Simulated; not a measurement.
A first try at a formation energy from the elements of ZrAu and its elements, using the program, Python API.

The script, `run_formation.py`:
```python
"""Heat of formation of ZrAu at zero temperature, after relaxing atoms and volume at fixed cell shape."""

from collections import Counter
import warnings

import dft as az
import numpy as np

PHASES = {
    "ZrAu": (
        [[3.16566, 0.0, 0.0], [0.0, 3.16566, 0.0], [0.0, 0.0, 3.91754]],
        [
            ("Zr", [0.0, 0.0, 0.0]),
            ("Au", [0.5, 0.5, 0.5]),
        ],
    ),
    "Zr": (
        [[3.232, 0.0, 0.0], [-1.616, 2.79899, 0.0], [0.0, 0.0, 5.147]],
        [
            ("Zr", [1 / 3, 2 / 3, 0.25]),
            ("Zr", [2 / 3, 1 / 3, 0.75]),
        ],
    ),
    "Au": (
        [[0.0, 2.035, 2.035], [2.035, 0.0, 2.035], [2.035, 2.035, 0.0]],
        [
            ("Au", [0.0, 0.0, 0.0]),
        ],
    ),
}


def build(vectors, sites):
    crystal = az.Crystal(lattice=az.Lattice.of(vectors))
    for symbol, position in sites:
        crystal = crystal.atom(symbol, position)
    return crystal


def solve(name, crystal):
    calc = (
        crystal.calculation()
        .functional("PBEsol")
        .basis(34 * az.Ry)
        .kpoints(spacing=0.14)
        .occupations("fermi_dirac", width=0.1)
        .stress()
    )
    calc = calc.relax(force_tolerance=0.03, max_steps=30, fix_cell=["shape"])
    return calc.run()


def counts(outcome):
    return Counter(site.symbol for site in outcome.lattice.sites)

def formation_energy(outcome, mu):
    n = counts(outcome)
    return (outcome.report["energy_sigma0_ev"] - sum(k * mu[element] for element, k in n.items())) / sum(n.values())


def volume_per_atom(outcome):
    return abs(np.linalg.det(outcome.lattice.cell_ang)) / len(outcome.lattice.sites)

warnings.simplefilter("ignore", az.DeckWarning)

phases = {name: build(*cell) for name, cell in PHASES.items()}

done = {name: solve(name, crystal) for name, crystal in phases.items()}

# energy of one atom in its reference phase
references = {"Zr": "Zr", "Au": "Au"}
mu = {element: done[name].report["energy_sigma0_ev"] for element, name in references.items()}

target = done["ZrAu"]
heat = formation_energy(target, mu)
for element, value in mu.items():
    print(f"mu({element}) = {value:.4f} eV from {references[element]}, {volume_per_atom(done[references[element]]):.2f} A^3/atom")
print(f"formation energy of ZrAu: {heat:.4f} eV/atom = {96.4853 * heat:.1f} kJ/mol of atoms")
```

```console
$ python run_formation.py
mu(Zr) = -8257.2705 eV from Zr, 22.49 A^3/atom
mu(Au) = -13007.1006 eV from Au, 17.02 A^3/atom
formation energy of ZrAu: 2063.7872 eV/atom = 199125.1 kJ/mol of atoms
```

The script ran to its end, but the result can't be trusted. Why?

The fault: the references' energies are taken per cell, not per atom. Mended:

```diff
--- before
+++ after
@@ -71,3 +71,3 @@
 references = {"Zr": "Zr", "Au": "Au"}
-mu = {element: done[name].report["energy_sigma0_ev"] for element, name in references.items()}
+mu = {element: done[name].report["energy_sigma0_ev"] / len(done[name].lattice.sites) for element, name in references.items()}
```

With that change:

```console
$ python run_formation.py
mu(Zr) = -4128.6352 eV from Zr, 22.49 A^3/atom
mu(Au) = -13007.1006 eV from Au, 17.02 A^3/atom
formation energy of ZrAu: -0.5304 eV/atom = -51.2 kJ/mol of atoms
```

Notes:
- Absolute energies stand on the zero of these potentials, so only differences at equal settings mean something.
- Atoms and volume are relaxed with the cell's shape held, which in cells of lower than cubic symmetry can hide stresses and shift volumes.
- Spin-orbit coupling, which matters for elements this heavy, is left out.
- The cells come from databases of deposited and of computed structures, and not all need be stable phases.
- The compound is the structure given, not necessarily its lowest; energies are at zero temperature, with no correction for gases. A semilocal functional's error on such energies is often 0.05 to 0.1 eV an atom, and 0.1 to 0.3 eV against gases such as O2 or F2.
- The whole script took 110 s on 1 thread of Arm Neoverse V1, with other jobs on the host, peak memory 0.55 GiB.
